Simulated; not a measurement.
**CoCl (triplet): PBE, BLYP, r2SCAN, B97M-V, PBE0 over vertical spin and charge gaps, def2-QZVPP**

How well do these functionals follow the top wave-function level for CoCl (triplet) over vertical spin and charge gaps?

The runs use an electronic-structure code, Gaussian basis; def2-QZVPP, all electrons in the functionals.

To be run: PBE, BLYP, r2SCAN, B97M-V, PBE0, at charge 0, triplet; charge 0, singlet; charge 0, quintet; charge 1, doublet; charge 1, quartet.

2 further runs of the same task are left out: 2 set aside as unsound or not needed. Runs told in other sessions of the task aren't counted.

### Step 1. The system

The geometry is a PBE0/def2-TZVP stationary point (not a proven minimum).

2 atoms, charge 0, spin multiplicity 3.

Atoms are counted from 1 here; the program's logs count them from 0.

Bond lengths: Co1–Cl2 2.092 Å.

Geometry (Å):

```
Co    0.0000    0.0000    0.0000
Cl    0.0000    0.0000    2.0924
```

No dispersion term is added; B97M-V holds VV10 nonlocal correlation.

The geometry shown and the zero of energy belong to the point charge 0, triplet. The yardstick, UCCSD(T), and other wave-function levels (R restricted, U unrestricted, valence and pair active spaces) come from earlier runs.

### Step 2. PBE, charge 0, triplet

in.yaml

```yaml
crystal:
  periodic: [false, false, false]
  atoms:
    - {symbol: Co, position_ang: [0.000000, 0.000000, 0.000000]}
    - {symbol: Cl, position_ang: [0.000000, 0.000000, 2.092400]}
basis:
  gaussian: {orbitals: "def2-QZVPP.json"}
magnetization: {spin_polarized: true, initial_magnetization: 2}
hamiltonian: {xc: {name: PBE}}
output: {orbitals: {seedname: orbitals}}
```

Run with:

```sh
$ dft run in.yaml --threads 2 --pin off --events-out ev --progress --plain --max-ram 16896MiB --backend cuda --devices 0, --max-vram 18GiB
```

The program printed:

```text
Functional definition: PBE
  name "PBE"
  cite "Perdew, Burke & Ernzerhof, Phys. Rev. Lett. 77, 3865 (1996) doi:10.1103/PhysRevLett.77.3865"
  parent pbe
  parameter kappa = 0.804
  parameter beta = 0.06672455060314922
  exchange = pbe_x(kappa = kappa, mu = beta*pi^2/3)
  correlation = pbe_c(beta = beta)
866 factors; their error is unknown
mean field evaluation 1: about -50121.5876 eV, gradient 9.4e1 eV
mean field evaluation 2: about -49534.4008 eV, gradient 3.0e2 eV
mean field evaluation 4: about -50016.2204 eV, gradient 1.7e2 eV
mean field evaluation 8: about -50140.6640 eV, gradient 2.3e-1 eV
mean field evaluation 16: about -50140.6603 eV, gradient 6.3e-1 eV
mean field evaluation 32: about -50140.7063 eV, gradient 9.1e-6 eV
mean field evaluation 64: about -50140.4613 eV, gradient 2.6e-6 eV
mean field evaluation 96: about -50140.6531 eV, gradient 1.3e0 eV
mean field evaluation 128: about -50137.4468 eV, gradient 2.5e1 eV
mean field evaluation 160: about -50140.2016 eV, gradient 1.4e0 eV
mean field evaluation 192: about -50140.6973 eV, gradient 1.2e-1 eV
mean field -50140.70626118 eV, -1842.6369685071 hartree, gradient 8.3e-6 eV, S^2 2.039889; 17 other end points of the search recorded, 0 dependent functions left out
reference -50140.70629985 eV, -1842.6369699282 hartree; 23, 21 occupied and 147, 149 virtual orbitals, 866 factors
Total energy: -50140.70629985 eV, -1842.6369699282 hartree
```

Run time: 11 s. Hardware: 1 × H100 (card shared with other runs) with 2 threads of AMD EPYC 7R13, shared host; peak host memory 0.87 GiB.

From the report: ⟨S²⟩ of the determinant 2.040 (pure triplet: 2.00).

### Step 3. PBE, charge 0, singlet

in.yaml, as its differences from that of step 2:

```diff
@@ -7,3 +7,3 @@
   gaussian: {orbitals: "def2-QZVPP.json"}
-magnetization: {spin_polarized: true, initial_magnetization: 2}
+magnetization: {spin_polarized: true, initial_magnetization: 0}
 hamiltonian: {xc: {name: PBE}}
```

The command is unchanged.

The program printed, cut to the lines that bear on the results:

```text
Functional definition: PBE
  name "PBE"
  cite "Perdew, Burke & Ernzerhof, Phys. Rev. Lett. 77, 3865 (1996) doi:10.1103/PhysRevLett.77.3865"
  parent pbe
[...]
866 factors; their error is unknown
[...]
mean field -50140.05998339 eV, -1842.6132182363 hartree, gradient 8.5e-6 eV, S^2 1.006175; 16 other end points of the search recorded, 0 dependent functions left out
reference -50140.06002163 eV, -1842.6132196417 hartree; 22, 22 occupied and 148, 148 virtual orbitals, 866 factors
Total energy: -50140.06002163 eV, -1842.6132196417 hartree
```

Run time: 23 s. Hardware: 1 × H100 (card shared with other runs) with 2 threads of AMD EPYC 7R13, shared host; peak host memory 0.87 GiB.

From the report: ⟨S²⟩ of the determinant 1.006 (pure singlet: 0.00). The determinant of PBE (⟨S²⟩ 1.01) is far from a pure spin state, so its energy mixes those of several spin states; that is harmless only where they are near-degenerate.

From charge 0, triplet: +0.646 eV.

### Step 4. PBE, charge 0, quintet

in.yaml, as its differences from that of step 3:

```diff
@@ -7,3 +7,3 @@
   gaussian: {orbitals: "def2-QZVPP.json"}
-magnetization: {spin_polarized: true, initial_magnetization: 0}
+magnetization: {spin_polarized: true, initial_magnetization: 4}
 hamiltonian: {xc: {name: PBE}}
```

Same command.

The program printed, cut to the lines that bear on the results:

```text
Functional definition: PBE
  name "PBE"
  cite "Perdew, Burke & Ernzerhof, Phys. Rev. Lett. 77, 3865 (1996) doi:10.1103/PhysRevLett.77.3865"
  parent pbe
[...]
866 factors; their error is unknown
[...]
mean field -50139.77986717 eV, -1842.6029241550 hartree, gradient 6.3e-6 eV, S^2 6.002648; 13 other end points of the search recorded, 0 dependent functions left out
reference -50139.77990596 eV, -1842.6029255805 hartree; 24, 20 occupied and 146, 150 virtual orbitals, 866 factors
Total energy: -50139.77990596 eV, -1842.6029255805 hartree
```

Wall time 11 s (1 × H100 (card shared with other runs) with 2 threads of AMD EPYC 7R13, shared host); peak host memory 0.85 GiB.

From the report: ⟨S²⟩ of the determinant 6.003 (pure quintet: 6.00).

From charge 0, triplet: +0.926 eV.

### Step 5. PBE, charge 1, doublet

in.yaml, as its differences from that of step 4:

```diff
@@ -7,3 +7,4 @@
   gaussian: {orbitals: "def2-QZVPP.json"}
-magnetization: {spin_polarized: true, initial_magnetization: 4}
+total_charge: 1
+magnetization: {spin_polarized: true, initial_magnetization: 1}
 hamiltonian: {xc: {name: PBE}}
```

Launched as before.

The program printed, cut to the lines that bear on the results:

```text
Functional definition: PBE
  name "PBE"
  cite "Perdew, Burke & Ernzerhof, Phys. Rev. Lett. 77, 3865 (1996) doi:10.1103/PhysRevLett.77.3865"
  parent pbe
[...]
866 factors; their error is unknown
[...]
mean field -50131.39369354 eV, -1842.2947379585 hartree, gradient 6.6e-7 eV, S^2 1.754919; 35 other end points of the search recorded, 0 dependent functions left out
reference -50131.39372944 eV, -1842.2947392779 hartree; 22, 21 occupied and 148, 149 virtual orbitals, 866 factors
Total energy: -50131.39372944 eV, -1842.2947392779 hartree
```

Run time: 37 s. Hardware: 1 × H100 (card shared with other runs) with 2 threads of AMD EPYC 7R13, shared host; peak host memory 0.88 GiB.

From the report: ⟨S²⟩ of the determinant 1.755 (pure doublet: 0.75). The determinant of PBE (⟨S²⟩ 1.75) is far from a pure spin state, so its energy mixes those of several spin states; that is harmless only where they are near-degenerate.

From charge 0, triplet: +9.313 eV.

### Step 6. PBE, charge 1, quartet

in.yaml, as its differences from that of step 5:

```diff
@@ -8,3 +8,3 @@
 total_charge: 1
-magnetization: {spin_polarized: true, initial_magnetization: 1}
+magnetization: {spin_polarized: true, initial_magnetization: 3}
 hamiltonian: {xc: {name: PBE}}
```

Same command.

The program printed, cut to the lines that bear on the results:

```text
Functional definition: PBE
  name "PBE"
  cite "Perdew, Burke & Ernzerhof, Phys. Rev. Lett. 77, 3865 (1996) doi:10.1103/PhysRevLett.77.3865"
  parent pbe
[...]
866 factors; their error is unknown
[...]
mean field -50132.08613372 eV, -1842.3201846657 hartree, gradient 3.8e-6 eV, S^2 3.754551; 7 other end points of the search recorded, 0 dependent functions left out
reference -50132.08616938 eV, -1842.3201859761 hartree; 23, 20 occupied and 147, 150 virtual orbitals, 866 factors
Total energy: -50132.08616938 eV, -1842.3201859761 hartree
```

It took 8 s on 1 × H100 (card shared with other runs) with 2 threads of AMD EPYC 7R13, shared host; peak host memory 0.86 GiB.

From the report: ⟨S²⟩ of the determinant 3.755 (pure quartet: 3.75).

From charge 0, triplet: +8.620 eV.

### Step 7. BLYP, charge 0, triplet

in.yaml

```yaml
crystal:
  periodic: [false, false, false]
  atoms:
    - {symbol: Co, position_ang: [0.000000, 0.000000, 0.000000]}
    - {symbol: Cl, position_ang: [0.000000, 0.000000, 2.092400]}
basis:
  gaussian: {orbitals: "def2-QZVPP.json"}
magnetization: {spin_polarized: true, initial_magnetization: 2}
hamiltonian: {xc: {name: BLYP}}
```

Launched as before.

The program printed, cut to the lines that bear on the results:

```text
Functional definition: BLYP
  name "BLYP"
  cite "Becke, Phys. Rev. A 38, 3098 (1988) doi:10.1103/PhysRevA.38.3098"
  cite "Lee, Yang & Parr, Phys. Rev. B 37, 785 (1988) doi:10.1103/PhysRevB.37.785"
[...]
866 factors; their error is unknown
[...]
mean field -50154.53335288 eV, -1843.1451047546 hartree, gradient 9.9e-6 eV, S^2 2.043044; 16 other end points of the search recorded, 0 dependent functions left out
reference -50154.53360521 eV, -1843.1451140275 hartree; 23, 21 occupied and 147, 149 virtual orbitals, 866 factors
Total energy: -50154.53360521 eV, -1843.1451140275 hartree
```

Wall time 8.5 s (1 × H100 (card shared with other runs) with 2 threads of AMD EPYC 7R13, shared host); peak host memory 0.88 GiB.

From the report: ⟨S²⟩ of the determinant 2.043 (pure triplet: 2.00).

### Step 8. BLYP, charge 0, singlet

in.yaml, as its differences from that of step 7:

```diff
@@ -7,3 +7,3 @@
   gaussian: {orbitals: "def2-QZVPP.json"}
-magnetization: {spin_polarized: true, initial_magnetization: 2}
+magnetization: {spin_polarized: true, initial_magnetization: 0}
 hamiltonian: {xc: {name: BLYP}}
```

The command is unchanged.

The program printed, cut to the lines that bear on the results:

```text
Functional definition: BLYP
  name "BLYP"
  cite "Becke, Phys. Rev. A 38, 3098 (1988) doi:10.1103/PhysRevA.38.3098"
  cite "Lee, Yang & Parr, Phys. Rev. B 37, 785 (1988) doi:10.1103/PhysRevB.37.785"
[...]
866 factors; their error is unknown
[...]
mean field -50153.91377076 eV, -1843.1223355317 hartree, gradient 4.7e-6 eV, S^2 1.006646; 16 other end points of the search recorded, 0 dependent functions left out
reference -50153.91402393 eV, -1843.1223448356 hartree; 22, 22 occupied and 148, 148 virtual orbitals, 866 factors
Total energy: -50153.91402393 eV, -1843.1223448356 hartree
```

It took 12 s on 1 × H100 (card shared with other runs) with 2 threads of AMD EPYC 7R13, shared host; peak host memory 0.89 GiB.

From the report: ⟨S²⟩ of the determinant 1.007 (pure singlet: 0.00). The determinant of BLYP (⟨S²⟩ 1.01) is far from a pure spin state, so its energy mixes those of several spin states; that is harmless only where they are near-degenerate.

From charge 0, triplet: +0.620 eV.

### Step 9. BLYP, charge 0, quintet

in.yaml, as its differences from that of step 8:

```diff
@@ -7,3 +7,3 @@
   gaussian: {orbitals: "def2-QZVPP.json"}
-magnetization: {spin_polarized: true, initial_magnetization: 0}
+magnetization: {spin_polarized: true, initial_magnetization: 4}
 hamiltonian: {xc: {name: BLYP}}
```

Launched as before.

The program printed, cut to the lines that bear on the results:

```text
Functional definition: BLYP
  name "BLYP"
  cite "Becke, Phys. Rev. A 38, 3098 (1988) doi:10.1103/PhysRevA.38.3098"
  cite "Lee, Yang & Parr, Phys. Rev. B 37, 785 (1988) doi:10.1103/PhysRevB.37.785"
[...]
866 factors; their error is unknown
[...]
mean field -50153.50128764 eV, -1843.1071770566 hartree, gradient 7.7e-6 eV, S^2 6.004064; 6 other end points of the search recorded, 0 dependent functions left out
reference -50153.50153263 eV, -1843.1071860598 hartree; 24, 20 occupied and 146, 150 virtual orbitals, 866 factors
Total energy: -50153.50153263 eV, -1843.1071860598 hartree
```

It took 10 s on 1 × H100 (card shared with other runs) with 2 threads of AMD EPYC 7R13, shared host; peak host memory 0.85 GiB.

From the report: ⟨S²⟩ of the determinant 6.004 (pure quintet: 6.00).

From charge 0, triplet: +1.032 eV.

### Step 10. BLYP, charge 1, doublet

in.yaml, as its differences from that of step 9:

```diff
@@ -7,3 +7,4 @@
   gaussian: {orbitals: "def2-QZVPP.json"}
-magnetization: {spin_polarized: true, initial_magnetization: 4}
+total_charge: 1
+magnetization: {spin_polarized: true, initial_magnetization: 1}
 hamiltonian: {xc: {name: BLYP}}
```

Same command.

The program printed, cut to the lines that bear on the results:

```text
Functional definition: BLYP
  name "BLYP"
  cite "Becke, Phys. Rev. A 38, 3098 (1988) doi:10.1103/PhysRevA.38.3098"
  cite "Lee, Yang & Parr, Phys. Rev. B 37, 785 (1988) doi:10.1103/PhysRevB.37.785"
[...]
866 factors; their error is unknown
[...]
mean field -50145.25800981 eV, -1842.8042421840 hartree, gradient 1.2e-6 eV, S^2 1.754633; 41 other end points of the search recorded, 0 dependent functions left out
reference -50145.25827499 eV, -1842.8042519290 hartree; 22, 21 occupied and 148, 149 virtual orbitals, 866 factors
Total energy: -50145.25827499 eV, -1842.8042519290 hartree
```

Wall time 27 s (1 × H100 (card shared with other runs) with 2 threads of AMD EPYC 7R13, shared host); peak host memory 0.87 GiB.

From the report: ⟨S²⟩ of the determinant 1.755 (pure doublet: 0.75). The determinant of BLYP (⟨S²⟩ 1.75) is far from a pure spin state, so its energy mixes those of several spin states; that is harmless only where they are near-degenerate.

From charge 0, triplet: +9.275 eV.

### Step 11. BLYP, charge 1, quartet

in.yaml, as its differences from that of step 10:

```diff
@@ -8,3 +8,3 @@
 total_charge: 1
-magnetization: {spin_polarized: true, initial_magnetization: 1}
+magnetization: {spin_polarized: true, initial_magnetization: 3}
 hamiltonian: {xc: {name: BLYP}}
```

Same command.

The program printed, cut to the lines that bear on the results:

```text
Functional definition: BLYP
  name "BLYP"
  cite "Becke, Phys. Rev. A 38, 3098 (1988) doi:10.1103/PhysRevA.38.3098"
  cite "Lee, Yang & Parr, Phys. Rev. B 37, 785 (1988) doi:10.1103/PhysRevB.37.785"
[...]
866 factors; their error is unknown
[...]
mean field -50145.91371661 eV, -1842.8283389643 hartree, gradient 5.0e-6 eV, S^2 3.756789; 6 other end points of the search recorded, 0 dependent functions left out
reference -50145.91397926 eV, -1842.8283486164 hartree; 23, 20 occupied and 147, 150 virtual orbitals, 866 factors
Total energy: -50145.91397926 eV, -1842.8283486164 hartree
```

Run time: 8 s. Hardware: 1 × H100 (card shared with other runs) with 2 threads of AMD EPYC 7R13, shared host; peak host memory 0.86 GiB.

From the report: ⟨S²⟩ of the determinant 3.757 (pure quartet: 3.75).

From charge 0, triplet: +8.620 eV.

### Step 12. r2SCAN, charge 0, triplet

in.yaml

```yaml
crystal:
  periodic: [false, false, false]
  atoms:
    - {symbol: Co, position_ang: [0.000000, 0.000000, 0.000000]}
    - {symbol: Cl, position_ang: [0.000000, 0.000000, 2.092400]}
basis:
  gaussian: {orbitals: "def2-QZVPP.json"}
magnetization: {spin_polarized: true, initial_magnetization: 2}
hamiltonian: {xc: {name: r2SCAN}}
```

Launched as before.

The program printed, cut to the lines that bear on the results:

```text
Functional definition: r2SCAN
  name "r2SCAN"
  cite "Furness, Kaplan, Ning, Perdew & Sun, J. Phys. Chem. Lett. 11, 8208 (2020) doi:10.1021/acs.jpclett.0c02405"
  cite "Furness, Kaplan, Ning, Perdew & Sun, J. Phys. Chem. Lett. 11, 9248 (2020) doi:10.1021/acs.jpclett.0c03077"
  parent r2scan
[...]
866 factors; their error is unknown
[...]
mean field -50150.94383316 eV, -1843.0131923379 hartree, gradient 7.4e-6 eV, S^2 2.068682; 11 other end points of the search recorded, 0 dependent functions left out
reference -50150.94385228 eV, -1843.0131930407 hartree; 23, 21 occupied and 147, 149 virtual orbitals, 866 factors
Total energy: -50150.94385228 eV, -1843.0131930407 hartree
```

Run time: 7 s. Hardware: 1 × H100 (card shared with other runs) with 2 threads of AMD EPYC 7R13, shared host; peak host memory 0.88 GiB.

From the report: ⟨S²⟩ of the determinant 2.069 (pure triplet: 2.00).

### Step 13. r2SCAN, charge 0, singlet

in.yaml, as its differences from that of step 12:

```diff
@@ -7,3 +7,3 @@
   gaussian: {orbitals: "def2-QZVPP.json"}
-magnetization: {spin_polarized: true, initial_magnetization: 2}
+magnetization: {spin_polarized: true, initial_magnetization: 0}
 hamiltonian: {xc: {name: r2SCAN}}
```

The command is unchanged.

The program printed, cut to the lines that bear on the results:

```text
Functional definition: r2SCAN
  name "r2SCAN"
  cite "Furness, Kaplan, Ning, Perdew & Sun, J. Phys. Chem. Lett. 11, 8208 (2020) doi:10.1021/acs.jpclett.0c02405"
  cite "Furness, Kaplan, Ning, Perdew & Sun, J. Phys. Chem. Lett. 11, 9248 (2020) doi:10.1021/acs.jpclett.0c03077"
  parent r2scan
[...]
866 factors; their error is unknown
[...]
mean field -50149.99051120 eV, -1842.9781584021 hartree, gradient 2.6e-6 eV, S^2 1.071777; 16 other end points of the search recorded, 0 dependent functions left out
reference -50149.99053022 eV, -1842.9781591011 hartree; 22, 22 occupied and 148, 148 virtual orbitals, 866 factors
Total energy: -50149.99053022 eV, -1842.9781591011 hartree
```

Run time: 22 s. Hardware: 1 × H100 (card shared with other runs) with 2 threads of AMD EPYC 7R13, shared host; peak host memory 0.89 GiB.

From the report: ⟨S²⟩ of the determinant 1.072 (pure singlet: 0.00). The determinant of r2SCAN (⟨S²⟩ 1.07) is far from a pure spin state, so its energy mixes those of several spin states; that is harmless only where they are near-degenerate.

From charge 0, triplet: +0.953 eV.

### Step 14. r2SCAN, charge 0, quintet

in.yaml, as its differences from that of step 13:

```diff
@@ -7,3 +7,3 @@
   gaussian: {orbitals: "def2-QZVPP.json"}
-magnetization: {spin_polarized: true, initial_magnetization: 0}
+magnetization: {spin_polarized: true, initial_magnetization: 4}
 hamiltonian: {xc: {name: r2SCAN}}
```

The command is unchanged.

The program printed, cut to the lines that bear on the results:

```text
Functional definition: r2SCAN
  name "r2SCAN"
  cite "Furness, Kaplan, Ning, Perdew & Sun, J. Phys. Chem. Lett. 11, 8208 (2020) doi:10.1021/acs.jpclett.0c02405"
  cite "Furness, Kaplan, Ning, Perdew & Sun, J. Phys. Chem. Lett. 11, 9248 (2020) doi:10.1021/acs.jpclett.0c03077"
  parent r2scan
[...]
866 factors; their error is unknown
[...]
mean field -50150.30737181 eV, -1842.9898028148 hartree, gradient 2.2e-6 eV, S^2 6.004337; 13 other end points of the search recorded, 0 dependent functions left out
reference -50150.30739019 eV, -1842.9898034904 hartree; 24, 20 occupied and 146, 150 virtual orbitals, 866 factors
Total energy: -50150.30739019 eV, -1842.9898034904 hartree
```

Run time: 16 s. Hardware: 1 × H100 (card shared with other runs) with 2 threads of AMD EPYC 7R13, shared host; peak host memory 0.88 GiB.

From the report: ⟨S²⟩ of the determinant 6.004 (pure quintet: 6.00).

From charge 0, triplet: +0.636 eV.

### Step 15. r2SCAN, charge 1, doublet

in.yaml, as its differences from that of step 14:

```diff
@@ -7,3 +7,4 @@
   gaussian: {orbitals: "def2-QZVPP.json"}
-magnetization: {spin_polarized: true, initial_magnetization: 4}
+total_charge: 1
+magnetization: {spin_polarized: true, initial_magnetization: 1}
 hamiltonian: {xc: {name: r2SCAN}}
```

Same command.

The program printed, cut to the lines that bear on the results:

```text
Functional definition: r2SCAN
  name "r2SCAN"
  cite "Furness, Kaplan, Ning, Perdew & Sun, J. Phys. Chem. Lett. 11, 8208 (2020) doi:10.1021/acs.jpclett.0c02405"
  cite "Furness, Kaplan, Ning, Perdew & Sun, J. Phys. Chem. Lett. 11, 9248 (2020) doi:10.1021/acs.jpclett.0c03077"
  parent r2scan
[...]
866 factors; their error is unknown
[...]
mean field -50141.66575512 eV, -1842.6722292588 hartree, gradient 1.3e-6 eV, S^2 1.760518; 28 other end points of the search recorded, 0 dependent functions left out
reference -50141.66576768 eV, -1842.6722297203 hartree; 22, 21 occupied and 148, 149 virtual orbitals, 866 factors
Total energy: -50141.66576768 eV, -1842.6722297203 hartree
```

Wall time 44 s (1 × H100 (card shared with other runs) with 2 threads of AMD EPYC 7R13, shared host); peak host memory 0.89 GiB.

From the report: ⟨S²⟩ of the determinant 1.761 (pure doublet: 0.75). The determinant of r2SCAN (⟨S²⟩ 1.76) is far from a pure spin state, so its energy mixes those of several spin states; that is harmless only where they are near-degenerate.

From charge 0, triplet: +9.278 eV.

### Step 16. r2SCAN, charge 1, quartet

in.yaml, as its differences from that of step 15:

```diff
@@ -8,3 +8,3 @@
 total_charge: 1
-magnetization: {spin_polarized: true, initial_magnetization: 1}
+magnetization: {spin_polarized: true, initial_magnetization: 3}
 hamiltonian: {xc: {name: r2SCAN}}
```

Launched as before.

The program printed, cut to the lines that bear on the results:

```text
Functional definition: r2SCAN
  name "r2SCAN"
  cite "Furness, Kaplan, Ning, Perdew & Sun, J. Phys. Chem. Lett. 11, 8208 (2020) doi:10.1021/acs.jpclett.0c02405"
  cite "Furness, Kaplan, Ning, Perdew & Sun, J. Phys. Chem. Lett. 11, 9248 (2020) doi:10.1021/acs.jpclett.0c03077"
  parent r2scan
[...]
866 factors; their error is unknown
[...]
mean field -50142.32863337 eV, -1842.6965895854 hartree, gradient 9.1e-6 eV, S^2 3.758891; 13 other end points of the search recorded, 0 dependent functions left out
reference -50142.32864586 eV, -1842.6965900441 hartree; 23, 20 occupied and 147, 150 virtual orbitals, 866 factors
Total energy: -50142.32864586 eV, -1842.6965900441 hartree
```

Wall time 31 s (1 × H100 (card shared with other runs) with 2 threads of AMD EPYC 7R13, shared host); peak host memory 0.88 GiB.

From the report: ⟨S²⟩ of the determinant 3.759 (pure quartet: 3.75).

From charge 0, triplet: +8.615 eV.

[end of part 1 of 2]
